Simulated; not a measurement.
# Mg (dhcp type): how the settings move a relaxation

Aim: see which settings change the result for Mg (dhcp type), by how much, and at what cost.

Method: reference: DFT, PBE, PAW with the program's default frozen-core files, scalar-relativistic.

1 further run of the same task is left out (it didn't finish).

## (1) Starting point

The structure is hexagonal, space group P6_3/mmc (No. 194). The conventional cell has a = 2.904 Å, b = 2.904 Å, c = 9.445 Å, α = 90.00°, β = 90.00°, γ = 120.00°. Mg (site symmetry -3m) has 12 Mg at 2.90 Å as nearest neighbours. Mg (site symmetry -6m2) is surrounded by 12 Mg at 2.90 Å.

Structure file:

```cif
data_structure
_symmetry_space_group_name_H-M 'P6_3/mmc'
_symmetry_Int_Tables_number 194
_cell_length_a 2.9037
_cell_length_b 2.9037
_cell_length_c 9.4447
_cell_angle_alpha 90.000
_cell_angle_beta 90.000
_cell_angle_gamma 120.000
_cell_volume 68.97
loop_
_atom_site_label
_atom_site_type_symbol
_atom_site_symmetry_multiplicity
_atom_site_Wyckoff_symbol
_atom_site_fract_x
_atom_site_fract_y
_atom_site_fract_z
_atom_site_occupancy
Mg1 Mg 2 a 0.00000 0.00000 0.00000 1
Mg2 Mg 2 c 0.33333 0.66667 0.25000 1
```

## (2) Reference

Input file input.yaml:

```yaml
crystal:
  lattice:
    - [2.9037342735, 0.0, 0.0]
    - [-1.4518671368, 2.5147076467, 0.0]
    - [0.0, 0.0, 9.4447039155]
  atoms:
    - { symbol: Mg, position: [0.0, 0.0, 0.0] }
    - { symbol: Mg, position: [0.0, 0.0, 0.5] }
    - { symbol: Mg, position: [0.3333333333, 0.6666666667, 0.25] }
    - { symbol: Mg, position: [0.6666666667, 0.3333333333, 0.75] }
kpoints:
  mp_grid: { grid: [11, 11, 3] }
scf:
  occupations: { method: fermi_dirac, width: 0.08 }
hamiltonian:
  xc: pbe
  pseudopotentials: { kind: paw }
output:
  forces: true
  stress: true
  write_density: true
  write_potential: true
  elf: true
  volumetric_format: npy
relax:
  f_tol: 0.005
  max_steps: 30
  cell: { stress_tol: 0.15, fix: [volume] }
```

Launch:

```console
$ dft run input.yaml --threads 1 --pin off --max-ram 3072MiB --backend cpu --events-out ev --progress --plain --runs-dir out
```

## (3) Variant: lower_state_search standard

input.yaml, as its differences from that of step 2:

```diff
@@ -14,2 +14,3 @@
   occupations: { method: fermi_dirac, width: 0.08 }
+  lower_state_search: standard
 hamiltonian:
@@ -20,6 +21,2 @@
   stress: true
-  write_density: true
-  write_potential: true
-  elf: true
-  volumetric_format: npy
 relax:
```

What does the calculation give? Wanted: for each run, ending; energy change; pressure; gap; force.

**Answer**, as computed:

```tsv
run	ending	energy change	pressure (GPa)	gap (eV)	force (eV/Å)	cycles	time
reference	converged	0	18.2	0.00	0.00	10	5.8 s
1: lower_state_search standard	converged	0.0 meV/atom	18.2	0.00	0.00	17	6.6 s
```

Times don't compare one to one where runs were asked for different outputs or read a saved state (see the inputs); cycles may leave out searches for a lower state.

The changed input (search for lower states) leaves the energy the same to the digits printed. The structure is not at rest: the sound run finds 18 GPa, so these are no properties of the relaxed crystal. 

**Sources of the measured values.**

Magnesium, hexagonal close-packed (P6₃/mmc)

Q: What is the spacing of the hexagonal planes?
A: STEM fringes in the Mg layers of a Mg/Co multilayer give c/2 = 0.26 ± 0.01 nm, matching bulk Mg [3]. This agrees with the hexagonal close-packed structure but is too coarse to test a computed c.

Q: How stiff is it?
A: Nanoindentation of a diamond-polished polycrystal gives a Young modulus of 38 ± 2 GPa [2], below the usual 45 GPa or so.

Q: How well does it conduct?
A: At room temperature, a film on glass has a resistivity of 5.69 ± 0.06 μΩ cm, above the usual 4.4 μΩ cm or so, probably because of surface oxide or impurities [1]. Phonons and defects supply all of this, so a static, perfect crystal would show none.

Q: What do core-level spectra show?
A: XPS of an argon-sputtered film puts Mg 2p at 48.7 eV [6], a doubtful value about 1 eV below the usual one. In ball-milled Mg(B₃H₈)₂–MgH₂, a small, broad X-ray absorption peak near 1300 eV is assigned to metallic Mg at the surface [5].

Q: How does its deposition compare with sodium's?
A: In tetrahydrofuran, cyclic voltammetry places Mg deposition 0.57 V above that of Na [4], which is not a difference of standard potentials.

Sources

[1] "The highly tunable Mg-Ni-H switchable mirror system" (2005, arXiv:cond-mat/0503147)
[2] "Enhancing Magnesium Bioactivity for Biomedical Applications: Effects of Laser Texturing and Sandblasting on Surface Properties" (2024, doi:10.3390/ma17204978)
[3] "Investigation of the thermal stability of Mg/Co periodic multilayers for EUV applications" (2011, arXiv:1112.1292)
[4] "Magnesium-Sodium Hybrid Battery With High Voltage, Capacity and Cyclability" (2018, doi:10.3389/fchem.2018.00611)
[5] "Thermal Conversion of Unsolvated Mg(B3H8)2 to BH4– in the Presence of MgH2" (2021, doi:10.1021/acsaem.1c00159)
[6] "Destabilized Passivation Layer on Magnesium-Based Intermetallics as Potential Anode Active Materials for Magnesium Ion Batteries" (2019, doi:10.3389/fchem.2019.00007)

Of two timed runs behind this (inputs of 4 atoms), the shorter took 5.8 s of wall time and the longer 6.6 s, on one thread of Arm Neoverse V1. The hosts were shared, so the times are rough. The program was a development build.
